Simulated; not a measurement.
**WF+ (triplet): inputs that go wrong**

3 inputs are run for WF+ (triplet) as typed; the log has to tell whether the result can be used and what must change.

Method: the settings change from run to run; program: unnamed code, Gaussian basis.

18 further runs of the same task are left out: 6 for a known fault of the program, 5 that didn't finish, 7 set aside as unsound or not needed.

## 1. The geometry

The geometry is a PBE0/def2-TZVP stationary point (not a proven minimum) of the parent state, kept for this charge and spin. No spin-orbit coupling is included. Elements past krypton take def2 core potentials.

2 atoms, charge 1, spin multiplicity 3.

Atoms are counted from 1 here; the program's logs count them from 0.

Bond lengths: W1–F2 1.828 Å.

## 2. Input 1

File in.yaml:

```yaml
crystal:
  periodic: [false, false, false]
  atoms:
    - {symbol: W, position_ang: [0.000000, 0.000000, 0.000000]}
    - {symbol: F, position_ang: [0.000000, 0.000000, 1.827922]}
basis:
  gaussian: {orbitals: def2-SVP}
total_charge: 1
correlation: {method: sc_nevpt2, electrons: outside_noble_gas, active_space: {window: {electrons: 4, orbitals: 4}}}
magnetization: {spin_polarized: true, initial_magnetization: 2}
```

Run with:

```bash
> dft run in.yaml --threads 1 --pin off --events-out ev --progress --plain --max-ram 2393MiB
```

The log of the run:

```text
Error: invalid value for `correlation.active_space`: it starts from restricted Hartree–Fock orbitals; set hamiltonian.xc: hf without magnetization.spin_polarized
```

Wall time 0.03 s (1 thread of Arm Neoverse V2, shared host).

What is wrong: The run was refused. An active space is asked on unrestricted orbitals. Fix: drop spin_polarized: true.

## 3. Input 2

File in.yaml:

```yaml
crystal:
  periodic: [false, false, false]
  atoms:
    - {symbol: W, position_ang: [0.000000, 0.000000, 0.000000]}
    - {symbol: F, position_ang: [0.000000, 0.000000, 1.827922]}
basis:
  gaussian: {orbitals: def2-SVP}
total_charge: 1
magnetization: {spin_polarized: false, initial_magnetization: 2}
correlation: {method: full_ci, electrons: outside_noble_gas}
output: {forces: true}
```

The command is unchanged.

The log of the run:

```text
Error: YAML parse error: error: line 10 column 23: unknown variant `full_ci`, expected one of mp2, rpa, ccsd, ccsd_t, bccd, bccd_t, ccsdt, ccsdt_q, ccsdt_q_b, ccsdtq, fci, sc_nevpt2, fic_nevpt4_sd, fic_mrcisd_q, fic_mrcisd_q_relaxed
  --> <input>:10:23
   |
 8 | total_charge: 1
 9 | magnetization: {spin_polarized: false, initial_magnetization: 2}
10 | correlation: {method: full_ci, electrons: outside_noble_gas}
   |                       ^ unknown variant `full_ci`, expected one of mp2, rpa, ccsd, ccsd_t, bccd, bccd_t, ccsdt, ccsdt_q, ccsdt_q_b, ccsdtq, fci, sc_nevpt2, fic_nevpt4_sd, fic_mrcisd_q, fic_mrcisd_q_relaxed
11 | output: {forces: true}
   |
```

It took 0.03 s on 1 thread of Arm Neoverse V2, shared host.

What is wrong: The run was refused. The method's name isn't one that the program knows. To mend it, name one from the list in the message.

## 4. Input 3

File in.yaml:

```yaml
crystal:
  periodic: [false, false, false]
  atoms:
    - {symbol: W, position_ang: [0.000000, 0.000000, 0.000000]}
    - {symbol: F, position_ang: [0.000000, 0.000000, 1.827922]}
basis:
  gaussian: {orbitals: def2-SVP}
total_charge: 1
magnetization: {spin_polarized: false, initial_magnetization: 2}
correlation: {method: fic_mrcisd_q, electrons: valence, active_space: {window: {electrons: 2, orbitals: 1}}}
```

Launched as before.

The log of the run:

```text
Functional definition: HF
  name "HF"
  cite "Fock, Z. Phys. 61, 126 (1930) doi:10.1007/BF01340294"
  parent pbe
  exchange = exact_x
  correlation = 0
443 factors; integrals over basis functions are off by at most 1.0e-3 eV
mean field evaluation 1: about -4491.1571 eV, gradient 6.5e1 eV
mean field evaluation 2: about -4491.2228 eV, gradient 6.4e1 eV
mean field evaluation 4: about -4499.6948 eV, gradient 4.6e0 eV
mean field evaluation 8: about -4500.0195 eV, gradient 1.5e0 eV
mean field evaluation 16: about -4500.1005 eV, gradient 1.1e-4 eV
mean field evaluation 32: about -4500.1604 eV, gradient 1.7e-3 eV
mean field evaluation 64: about -4499.7897 eV, gradient 5.9e0 eV
mean field evaluation 96: about -4500.2522 eV, gradient 2.6e-4 eV
mean field evaluation 128: about -4499.7256 eV, gradient 3.1e0 eV
mean field evaluation 160: about -4500.0403 eV, gradient 1.0e0 eV
mean field evaluation 192: about -4500.2400 eV, gradient 4.1e-2 eV
mean field evaluation 224: about -4500.1466 eV, gradient 1.1e0 eV
mean field evaluation 256: about -4500.2802 eV, gradient 5.4e-2 eV
mean field evaluation 288: about -4500.1004 eV, gradient 2.2e-2 eV
mean field evaluation 320: about -4500.3110 eV, gradient 2.7e-1 eV
mean field evaluation 352: about -4500.2854 eV, gradient 7.7e-2 eV
mean field evaluation 384: about -4500.3132 eV, gradient 1.3e-1 eV
mean field evaluation 416: about -4500.1842 eV, gradient 3.0e0 eV
mean field evaluation 448: about -4500.1737 eV, gradient 1.1e0 eV
mean field evaluation 480: about -4493.1846 eV, gradient 6.1e1 eV
mean field evaluation 512: about -4493.8228 eV, gradient 1.2e0 eV
mean field evaluation 544: about -4499.8183 eV, gradient 8.0e-1 eV
mean field evaluation 576: about -4500.2522 eV, gradient 2.4e-5 eV
mean field evaluation 608: about -4500.1005 eV, gradient 9.5e-6 eV
mean field -4500.31467653 eV, -165.3835139396 hartree, gradient 2.5e-6 eV, S^2 2.000000; 32 other end points of the search recorded, 0 dependent functions left out
reference -4500.25216376 eV, -165.3812166379 hartree; 12, 10 occupied and 34, 36 virtual orbitals, 443 factors
Error: 2 electrons in 1 orbitals form no window around the highest filled level of the reference
```

Wall time 3.4 s (1 thread of Arm Neoverse V2, shared host).

What is wrong: The run stopped with an error. The active window can't be built from these electrons and orbitals. Cure: choose counts that fit the spin, the electrons and the basis.

## 5. How the runs ended

```csv
input,level,ended,cause,time
1,"NEVPT2(4,4)/def2-SVP",refused,an active space is asked on unrestricted orbitals,0.03 s
2,'full_ci'/def2-SVP,refused,the method's name isn't one that the program knows,0.03 s
3,"MRCISD+Q(2,1)/def2-SVP",stopped by an error,the active window can't be built from these electrons and orbitals,3.4 s
```

2 refused, 1 stopped by an error.
